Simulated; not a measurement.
**CH₄Ge (triplet): one geometry, many settings**

Aim: run CH₄Ge (triplet) at one geometry under a spread of methods and options, and see what each costs and gives.

Computed with an electronic-structure code, Gaussian basis. Level: the settings change from run to run.

21 further runs of the same task are left out: 5 that didn't finish, 16 set aside as unsound or not needed.

### Step 1. The geometry

The geometry is a PBE0/def2-TZVP stationary point (not a proven minimum). No spin-orbit coupling is included. The filled d shell of Ge may be among the frozen orbitals whatever the setting's name suggests; the logs give the count.

6 atoms, charge 0, spin multiplicity 3.

Atoms are counted from 1 here; the program's logs count them from 0.

Bond lengths: Ge1–C2 1.973 Å, Ge1–H3 1.548 Å, C2–H4 1.089 Å, C2–H5 1.091 Å, C2–H6 1.091 Å. Angles: C2–Ge1–H3 119.8°, Ge1–C2–H4 109.1°, Ge1–C2–H5 109.5°, Ge1–C2–H6 109.5°, H4–C2–H5 109.2°, H4–C2–H6 109.2°, H5–C2–H6 110.2°.

### Step 2. MP2 on UHF/cc-pVDZ

The input, in.yaml:

```yaml
crystal:
  periodic: [false, false, false]
  atoms:
    - {symbol: Ge, position_ang: [0.000000, -0.033908, 0.336669]}
    - {symbol: C, position_ang: [0.000000, 0.076047, -1.633008]}
    - {symbol: H, position_ang: [0.000000, 1.264562, 1.179449]}
    - {symbol: H, position_ang: [0.000000, -0.931556, -2.046951]}
    - {symbol: H, position_ang: [0.894568, 0.602256, -1.968225]}
    - {symbol: H, position_ang: [-0.894568, 0.602256, -1.968225]}
basis:
  gaussian: {orbitals: cc-pVDZ}
magnetization: {spin_polarized: true, initial_magnetization: 2}
correlation: {method: mp2, electrons: outside_noble_gas}
output: {forces: true}
```

Command:

```bash
$ dft run in.yaml --threads 1 --pin off --events-out ev --progress --plain --max-ram 2393MiB
```

Output:

```text
Functional definition: HF
  name "HF"
  cite "Fock, Z. Phys. 61, 126 (1930) doi:10.1007/BF01340294"
  parent pbe
  exchange = exact_x
  correlation = 0
631 factors; integrals over basis functions are off by at most 1.2e-3 eV
mean field evaluation 1: about -57563.2903 eV, gradient 1.4e1 eV
mean field evaluation 2: about -57563.2920 eV, gradient 1.4e1 eV
mean field evaluation 4: about -57564.8115 eV, gradient 2.0e0 eV
mean field evaluation 8: about -57564.8809 eV, gradient 3.7e-4 eV
mean field -57564.88091508 eV, -2115.4703547516 hartree, gradient 2.5e-6 eV, S^2 2.004869; 0 other end points of the search recorded, 0 dependent functions left out
15 core orbitals not correlated: weight in the atoms' cores, before any rotation towards them, 0.999 or more for the frozen orbitals, at most 0.000 for the correlated occupied ones
reference -57564.88091508 eV, -2115.4703547516 hartree; 7, 5 occupied and 39, 41 virtual orbitals, 631 factors
second order -5.78756169 eV of doubles, -0.00000000 eV of singles
the calculation of the forces begins
mean field evaluation 16: about -57564.8809 eV, gradient 2.5e-6 eV
Total energy: -57570.66847677 eV, -2115.6830437207 hartree
Atom 0 at     0.000000    -0.033908     0.336669 Å, force     0.000000     0.003667     0.273097 eV/Å
Atom 1 at     0.000000     0.076047    -1.633008 Å, force    -0.000000     0.043230     0.259888 eV/Å
Atom 2 at     0.000000     1.264562     1.179449 Å, force    -0.000000    -0.047821    -0.054511 eV/Å
Atom 3 at     0.000000    -0.931556    -2.046951 Å, force     0.000000    -0.379216    -0.162254 eV/Å
Atom 4 at     0.894568     0.602256    -1.968225 Å, force     0.302056     0.190070    -0.158110 eV/Å
Atom 5 at    -0.894568     0.602256    -1.968225 Å, force    -0.302056     0.190070    -0.158110 eV/Å
Dipole moment:     0.000000    -0.009108    -0.186085 e Å
```

Run time: 2.1 s. Hardware: 1 thread of Arm Neoverse V1, shared host.

From the report: ⟨S²⟩ of the determinant 2.005 (pure triplet: 2.00).

### Step 3. MP2 on UHF/STO-3G

in.yaml, as its differences from that of step 2:

```diff
@@ -10,3 +10,3 @@
 basis:
-  gaussian: {orbitals: cc-pVDZ}
+  gaussian: {orbitals: STO-3G, fitting: {mean_field: def2-universal-jkfit}}
 magnetization: {spin_polarized: true, initial_magnetization: 2}
```

The command is unchanged.

Output, shortened:

```text
Functional definition: HF
  name "HF"
  cite "Fock, Z. Phys. 61, 126 (1930) doi:10.1007/BF01340294"
  parent pbe
[...]
413 factors; integrals over basis functions are off by at most 1.6e-2 eV
[...]
mean field -56909.94916772 eV, -2091.4020569645 hartree, gradient 1.6e-6 eV, S^2 2.003846; 0 other end points of the search recorded, 0 dependent functions left out
15 core orbitals not correlated, not the lowest: weight in the atoms' cores, before any rotation towards them, 0.923 or more for the frozen orbitals, at most 0.073 for the correlated occupied ones
reference -56909.94916772 eV, -2091.4020569645 hartree; 7, 5 occupied and 5, 7 virtual orbitals, 413 factors
second order -1.99181985 eV of doubles, -0.00000000 eV of singles
[...]
Total energy: -56911.94098756 eV, -2091.4752549938 hartree
Atom 0 at     0.000000    -0.033908     0.336669 Å, force     0.000000     1.492408     0.333094 eV/Å
Atom 1 at     0.000000     0.076047    -1.633008 Å, force    -0.000000     0.014024     2.118988 eV/Å
Atom 2 at     0.000000     1.264562     1.179449 Å, force     0.000000    -1.615702    -1.235051 eV/Å
Atom 3 at     0.000000    -0.931556    -2.046951 Å, force    -0.000000    -0.340980    -0.345935 eV/Å
Atom 4 at     0.894568     0.602256    -1.968225 Å, force     0.237523     0.225125    -0.435548 eV/Å
Atom 5 at    -0.894568     0.602256    -1.968225 Å, force    -0.237523     0.225125    -0.435548 eV/Å
Dipole moment:     0.000000    -0.116445     0.046689 e Å
```

Run time: 0.36 s. Hardware: 1 thread of Arm Neoverse V1, shared host.

From the report: ⟨S²⟩ of the determinant 2.004 (pure triplet: 2.00).

### Step 4. BCCD on UHF/STO-3G

in.yaml, as its differences from that of step 3:

```diff
@@ -10,5 +10,6 @@
 basis:
-  gaussian: {orbitals: STO-3G, fitting: {mean_field: def2-universal-jkfit}}
+  gaussian: {orbitals: STO-3G, point_charges: [{charge: -0.50, position_ang: [3.788, -0.286, -0.773]}]}
 magnetization: {spin_polarized: true, initial_magnetization: 2}
-correlation: {method: mp2, electrons: outside_noble_gas}
+correlation: {method: bccd, electrons: outside_noble_gas, diis_vectors: 2}
+accuracy: high
 output: {forces: true}
```

Launched as before.

Output, shortened:

```text
Functional definition: HF
  name "HF"
  cite "Fock, Z. Phys. 61, 126 (1930) doi:10.1007/BF01340294"
  parent pbe
[...]
393 factors; integrals over basis functions are off by at most 3.1e-9 eV
[...]
mean field -56909.95080731 eV, -2091.4021172183 hartree, gradient 1.7e-8 eV, S^2 2.003879; 0 other end points of the search recorded, 0 dependent functions left out
15 core orbitals not correlated, not the lowest: weight in the atoms' cores, before any rotation towards them, 0.922 or more for the frozen orbitals, at most 0.077 for the correlated occupied ones
reference -56909.95080731 eV, -2091.4021172183 hartree; 7, 5 occupied and 5, 7 virtual orbitals, 393 factors
second order -1.99100434 eV of doubles, -0.00000000 eV of singles
cycle   1  -2.48742194 eV  change   -5.0e-1 eV  update   5.5e-2
[...]
cycle  24  -2.76641841 eV  change  -2.8e-10 eV  update  5.2e-10
[...]
Total energy: -56912.71722571 eV, -2091.5037812197 hartree
Atom 0 at     0.000000    -0.033908     0.336669 Å, force     0.082916     1.214000     0.298882 eV/Å
Atom 1 at     0.000000     0.076047    -1.633008 Å, force    -0.058877     0.025007     2.171202 eV/Å
Atom 2 at     0.000000     1.264562     1.179449 Å, force    -0.019626    -1.326442    -1.021181 eV/Å
Atom 3 at     0.000000    -0.931556    -2.046951 Å, force     0.013549    -0.615639    -0.450312 eV/Å
Atom 4 at     0.894568     0.602256    -1.968225 Å, force     0.521097     0.331852    -0.459606 eV/Å
Atom 5 at    -0.894568     0.602256    -1.968225 Å, force    -0.526548     0.373189    -0.543805 eV/Å
Dipole moment:     0.044609    -0.115523     0.036642 e Å
```

It took 1 s on 1 thread of Arm Neoverse V1, shared host.

From the report: ⟨S²⟩ of the determinant 2.004 (pure triplet: 2.00); correlation -2.7664 eV; largest double amplitude 0.06.

### Step 5. CCSD(T) on UHF/STO-3G

in.yaml, as its differences from that of step 4:

```diff
@@ -10,6 +10,4 @@
 basis:
-  gaussian: {orbitals: STO-3G, point_charges: [{charge: -0.50, position_ang: [3.788, -0.286, -0.773]}]}
+  gaussian: {orbitals: STO-3G}
 magnetization: {spin_polarized: true, initial_magnetization: 2}
-correlation: {method: bccd, electrons: outside_noble_gas, diis_vectors: 2}
-accuracy: high
-output: {forces: true}
+correlation: {method: ccsd_t, electrons: outside_noble_gas}
```

The command is unchanged.

Output, shortened:

```text
Functional definition: HF
  name "HF"
  cite "Fock, Z. Phys. 61, 126 (1930) doi:10.1007/BF01340294"
  parent pbe
[...]
298 factors; integrals over basis functions are off by at most 2.5e-5 eV
[...]
mean field -56909.93132993 eV, -2091.4014014381 hartree, gradient 2.8e-6 eV, S^2 2.003845; 0 other end points of the search recorded, 0 dependent functions left out
15 core orbitals not correlated, not the lowest: weight in the atoms' cores, before any rotation towards them, 0.923 or more for the frozen orbitals, at most 0.073 for the correlated occupied ones
reference -56909.93132993 eV, -2091.4014014381 hartree; 7, 5 occupied and 5, 7 virtual orbitals, 298 factors
second order -1.99280148 eV of doubles, -0.00000000 eV of singles
cycle   1  -2.48835380 eV  change   -5.0e-1 eV  update   5.5e-2
[...]
cycle   9  -2.76949688 eV  change    3.2e-6 eV  update   7.5e-6
perturbative correction -0.01465390 eV, -0.0005385210 hartree
Total energy: -56912.71548071 eV, -2091.5037170921 hartree
```

Run time: 0.39 s. Hardware: 1 thread of Arm Neoverse V1, shared host.

From the report: ⟨S²⟩ of the determinant 2.004 (pure triplet: 2.00); correlation -2.7842 eV; T1 0.004; largest double amplitude 0.07.

### Step 6. CCSD(T) on ROHF/cc-pVDZ

in.yaml, as its differences from that of step 5:

```diff
@@ -10,4 +10,5 @@
 basis:
-  gaussian: {orbitals: STO-3G}
-magnetization: {spin_polarized: true, initial_magnetization: 2}
+  gaussian: {orbitals: cc-pVDZ}
+magnetization: {spin_polarized: false, initial_magnetization: 2}
 correlation: {method: ccsd_t, electrons: outside_noble_gas}
+accuracy: high
```

Launched as before.

Output, shortened:

```text
Functional definition: HF
  name "HF"
  cite "Fock, Z. Phys. 61, 126 (1930) doi:10.1007/BF01340294"
  parent pbe
[...]
1361 factors; integrals over basis functions are off by at most 4.4e-9 eV
[...]
mean field -57564.82413429 eV, -2115.4682680960 hartree, gradient 2.9e-8 eV, S^2 2.000000; 0 other end points of the search recorded, 0 dependent functions left out
15 core orbitals not correlated: weight in the atoms' cores, before any rotation towards them, 0.999 or more for the frozen orbitals, at most 0.000 for the correlated occupied ones
reference -57564.82413429 eV, -2115.4682680960 hartree; 7, 5 occupied and 39, 41 virtual orbitals, 1361 factors
second order -5.80283749 eV of doubles, -0.03046946 eV of singles
cycle   1  -6.46860458 eV  change   -6.3e-1 eV  update   6.1e-2
[...]
cycle  22  -6.73143440 eV  change  -4.4e-10 eV  update  6.7e-10
perturbative correction -0.17794652 eV, -0.0065394139 hartree
Total energy: -57571.73351521 eV, -2115.7221831614 hartree
```

Run time: 5.5 s. Hardware: 1 thread of Arm Neoverse V1, shared host; peak memory 0.25 GiB.

From the report: correlation -6.9094 eV; T1 0.014; largest double amplitude 0.03.

### Step 7. CCSDT(Q)/B/STO-3G

in.yaml, as its differences from that of step 6:

```diff
@@ -10,5 +10,5 @@
 basis:
-  gaussian: {orbitals: cc-pVDZ}
+  gaussian: {orbitals: STO-3G}
 magnetization: {spin_polarized: false, initial_magnetization: 2}
-correlation: {method: ccsd_t, electrons: outside_noble_gas}
-accuracy: high
+hamiltonian: {xc: {name: r2SCAN}}
+correlation: {method: ccsdt_q_b, electrons: all}
```

Launched as before.

Output, shortened:

```text
Functional definition: r2SCAN
  name "r2SCAN"
  cite "Furness, Kaplan, Ning, Perdew & Sun, J. Phys. Chem. Lett. 11, 8208 (2020) doi:10.1021/acs.jpclett.0c02405"
  cite "Furness, Kaplan, Ning, Perdew & Sun, J. Phys. Chem. Lett. 11, 9248 (2020) doi:10.1021/acs.jpclett.0c03077"
  parent r2scan
[...]
379 factors; integrals over basis functions are off by at most 3.5e-8 eV
[...]
mean field -56954.06343863 eV, -2093.0232265191 hartree, gradient 3.1e-6 eV, S^2 2.000000; 1 other end points of the search recorded, 0 dependent functions left out
reference -56908.64145852 eV, -2091.3539995379 hartree; 22, 20 occupied and 5, 7 virtual orbitals, 379 factors
second order -2.37615477 eV of doubles, -0.79063095 eV of singles
cycle   1  -3.58694532 eV  change   -4.6e-1 eV  update   8.3e-2
[...]
cycle  16  -4.16723075 eV  change   -2.1e-6 eV  update   1.5e-6
perturbative correction -0.00321789 eV, -0.0001182553 hartree
Total energy: -56912.81190716 eV, -2091.5072606985 hartree
```

It took 33 s on 1 thread of Arm Neoverse V1, shared host; peak memory 1.1 GiB.

From the report: correlation -4.1704 eV; T1 0.037; largest double amplitude 0.07. The orbitals are Kohn-Sham ones, so correlation energy and T1 don't compare with those on Hartree-Fock orbitals.

### Step 8. All runs side by side

Where basis and cores are those of an earlier UCCSDT(Q)/cc-pVDZ run (-57571.7759 eV), and the state is the same kind, the miss against it is given.

```csv
level,correlated,functions,energy (eV),from UCCSDT(Q) (meV),time
MP2 on UHF/cc-pVDZ,outside noble gas,61,-57570.6685,1107.4,2.1 s
MP2 on UHF/STO-3G,outside noble gas,27,-56911.9410,,0.36 s
BCCD on UHF/STO-3G (beside a point charge),outside noble gas,27,-56912.7172,,1 s
CCSD(T) on UHF/STO-3G,outside noble gas,27,-56912.7155,,0.39 s
CCSD(T) on ROHF/cc-pVDZ,outside noble gas,61,-57571.7335,42.3,5.5 s
CCSDT(Q)/B/STO-3G (on r2SCAN orbitals),all,27,-56912.8119,,33 s
```

### Step 9. What came out

```
quantity                                         value
    runs                                             6
quickest                     MP2 on UHF/STO-3G, 0.36 s
 slowest  CCSDT(Q)/B/STO-3G (on r2SCAN orbitals), 33 s
```

**Reading.** Total energies in different bases, with other cores or another treatment of relativity can't be set against each other. CCSDT(Q)/B/STO-3G (on r2SCAN orbitals) took 92 times as long as MP2 on UHF/STO-3G; the jobs differ in more than the method. Among the correlated runs with a miss given, it spans +42 to +1107 meV.
